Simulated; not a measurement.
# Te4Pt3: H on a Te site

What does H on a Te site do to the electrons of Te4Pt3 (R-3m host)? The defect is relaxed in a supercell and its densities are compared with the perfect crystal's.

Method: DFT PBE, scalar-relativistic, plane waves, PAW.

## Step 1: The structure to begin with

The structure is trigonal, space group R-3m (No. 166). The conventional cell has a = 3.988 Å, b = 3.988 Å, c = 35.390 Å, α = 90.00°, β = 90.00°, γ = 120.00°. Te (site symmetry 3m) has 3 Pt at 2.64 Å in its first shell of neighbours. Te (site symmetry 3m) is surrounded by 3 Pt at 2.67 Å. Pt (site symmetry -3m) is surrounded by 6 Te at 2.67 Å. Pt (site symmetry 3m) has 3 Te at 2.64 Å and 3 Pt at 2.73 Å in its first shell of neighbours.

Structure file:

```cif
data_structure
_symmetry_space_group_name_H-M 'R-3m:H'
_symmetry_Int_Tables_number 166
_cell_length_a 3.9880
_cell_length_b 3.9880
_cell_length_c 35.3900
_cell_angle_alpha 90.000
_cell_angle_beta 90.000
_cell_angle_gamma 120.000
_cell_volume 487.44
loop_
_atom_site_label
_atom_site_type_symbol
_atom_site_symmetry_multiplicity
_atom_site_Wyckoff_symbol
_atom_site_fract_x
_atom_site_fract_y
_atom_site_fract_z
_atom_site_occupancy
Te1 Te 6 c 0.33333 0.66667 0.10967 1
Te2 Te 6 c 0.00000 0.00000 0.29500 1
Pt1 Pt 3 a 0.00000 0.00000 0.00000 1
Pt2 Pt 6 c 0.00000 0.00000 0.14600 1
```

The runs take a perfect supercell of 42 atoms; the defect goes to fractional position (0.557, 0.667, 0.671).

## Step 2: The perfect supercell

input.yaml reads:

```yaml
crystal:
  lattice:
    - [0.0, -6.907419, 1.0e-06]
    - [-11.964, 0.0, 0.0]
    - [0.0, 2.302473, -11.796667]
  atoms:
    - { symbol: Te, position: [0.557, 0.666667, 0.671] }
    - { symbol: Te, position: [0.057, 0.833333, 0.671] }
    - { symbol: Te, position: [0.557, 0.333333, 0.671] }
    - { symbol: Te, position: [0.057, 0.5, 0.671] }
    - { symbol: Te, position: [0.557, 0.0, 0.671] }
    - { symbol: Te, position: [0.057, 0.166667, 0.671] }
    - { symbol: Te, position: [0.443, 0.666667, 0.329] }
    - { symbol: Te, position: [0.943, 0.833333, 0.329] }
    - { symbol: Te, position: [0.443, 0.333333, 0.329] }
    - { symbol: Te, position: [0.943, 0.5, 0.329] }
    - { symbol: Te, position: [0.443, 0.0, 0.329] }
    - { symbol: Te, position: [0.943, 0.166667, 0.329] }
    - { symbol: Te, position: [0.705, 0.666667, 0.115] }
    - { symbol: Te, position: [0.205, 0.833333, 0.115] }
    - { symbol: Te, position: [0.705, 0.333333, 0.115] }
    - { symbol: Te, position: [0.205, 0.5, 0.115] }
    - { symbol: Te, position: [0.705, 0.0, 0.115] }
    - { symbol: Te, position: [0.205, 0.166667, 0.115] }
    - { symbol: Te, position: [0.295, 0.666667, 0.885] }
    - { symbol: Te, position: [0.795, 0.833333, 0.885] }
    - { symbol: Te, position: [0.295, 0.333333, 0.885] }
    - { symbol: Te, position: [0.795, 0.5, 0.885] }
    - { symbol: Te, position: [0.295, 0.0, 0.885] }
    - { symbol: Te, position: [0.795, 0.166667, 0.885] }
    - { symbol: Pt, position: [0.0, 0.666667, 0.0] }
    - { symbol: Pt, position: [0.5, 0.833333, 0.0] }
    - { symbol: Pt, position: [0.0, 0.333333, 0.0] }
    - { symbol: Pt, position: [0.5, 0.5, 0.0] }
    - { symbol: Pt, position: [0.0, 0.0, 0.0] }
    - { symbol: Pt, position: [0.5, 0.166667, 0.0] }
    - { symbol: Pt, position: [0.854, 0.666667, 0.562] }
    - { symbol: Pt, position: [0.354, 0.833333, 0.562] }
    - { symbol: Pt, position: [0.854, 0.333333, 0.562] }
    - { symbol: Pt, position: [0.354, 0.5, 0.562] }
    - { symbol: Pt, position: [0.854, 0.0, 0.562] }
    - { symbol: Pt, position: [0.354, 0.166667, 0.562] }
    - { symbol: Pt, position: [0.146, 0.666667, 0.438] }
    - { symbol: Pt, position: [0.646, 0.833333, 0.438] }
    - { symbol: Pt, position: [0.146, 0.333333, 0.438] }
    - { symbol: Pt, position: [0.646, 0.5, 0.438] }
    - { symbol: Pt, position: [0.146, 0.0, 0.438] }
    - { symbol: Pt, position: [0.646, 0.166667, 0.438] }
basis:
  ecutwfc: 420
  fft_grid_basis: typed
kpoints:
  mp_grid: { grid: [2, 1, 1] }
hamiltonian:
  xc: pbe
  pseudopotentials: { kind: paw }
scf:
  occupations: { method: gaussian, width: 0.05 }
output:
  forces: true
  stress: false
  eigenvalues: true
  bader: false
  write_density: true
  volumetric_format: npy
```

Run with:

```console
$ dft run input.yaml --threads 8 --pin off --max-ram 16384MiB --backend cpu --events-out ev --progress --plain --runs-dir out
```

Log (excerpt; [...] marks lines left out):

```text
Warning: the atoms were moved onto the symmetric positions of the space group found under crystal.symmetry.tolerance 1.0e-5 (fractional; no operation is sought that the atoms, as they stand in a round, miss by more than twice it, and no atom is moved by as much as it), and the run uses [...]
Warning: RAYON_NUM_THREADS=8 ignored (pool sized by the plan → 8); use --threads N
[...]
Pseudopotentials: kind: paw
Pseudopotential: Te, paw, valence charge 16, recommended cutoff 420 eV (normal), Te.paw
Pseudopotential: Pt, paw, valence charge 18, recommended cutoff 420 eV (normal), Pt.paw
Functional definition: PBE
[...]
Crystal: 42 atoms, lattice volume = 974.881 Å³
Basis set: ecut = 420 eV, 19017 PW (Γ), exchange–correlation on 96×160×162 points (8 copies of the dense FFT grid, shifted against one another)
[...]
SCF iter   8: F=-392947.273182 eV  HF=-392947.273182 eV  |F-HF|=2.63e-8  |Δ(HF+E_count)|=   1.12e-7  Δρ=2.24e-6  dr2=5.93e-8  ethr=1.41e-11  ⟨swp⟩=10.0  Hψ=3479  notcnv=0
[...]
SCF converged after 8 iterations
Free energy (F): -392947.273182 eV
[...]
E sigma→0 (E₀):  -392947.258547 eV
Entropy (-TS):   -0.029270 eV (-0.697 meV/atom)
Fermi energy:    14.415120 eV
[...]
--- Forces (eV/Å), atoms counted from 1 ---
  atom   1  Te     0.00000000    -0.20885409     0.54466461
  atom   2  Te    -0.00000000    -0.20885409     0.54466461
  atom   3  Te    -0.00000000    -0.20885409     0.54466461
  atom   4  Te    -0.00000000    -0.20885409     0.54466461
  atom   5  Te     0.00000000    -0.20885409     0.54466461
  atom   6  Te    -0.00000000    -0.20885409     0.54466461
  atom   7  Te     0.00000000     0.20885409    -0.54466461
  atom   8  Te    -0.00000000     0.20885409    -0.54466461
[...]
--- Band table (eV) ---
[...]
```

It took 13 s on 8 threads of Intel Xeon Platinum 8175M at 2.50GHz (Skylake/Cascade Lake), shared host; peak memory 3.6 GiB.

(Part 1 of 4 ends here.)
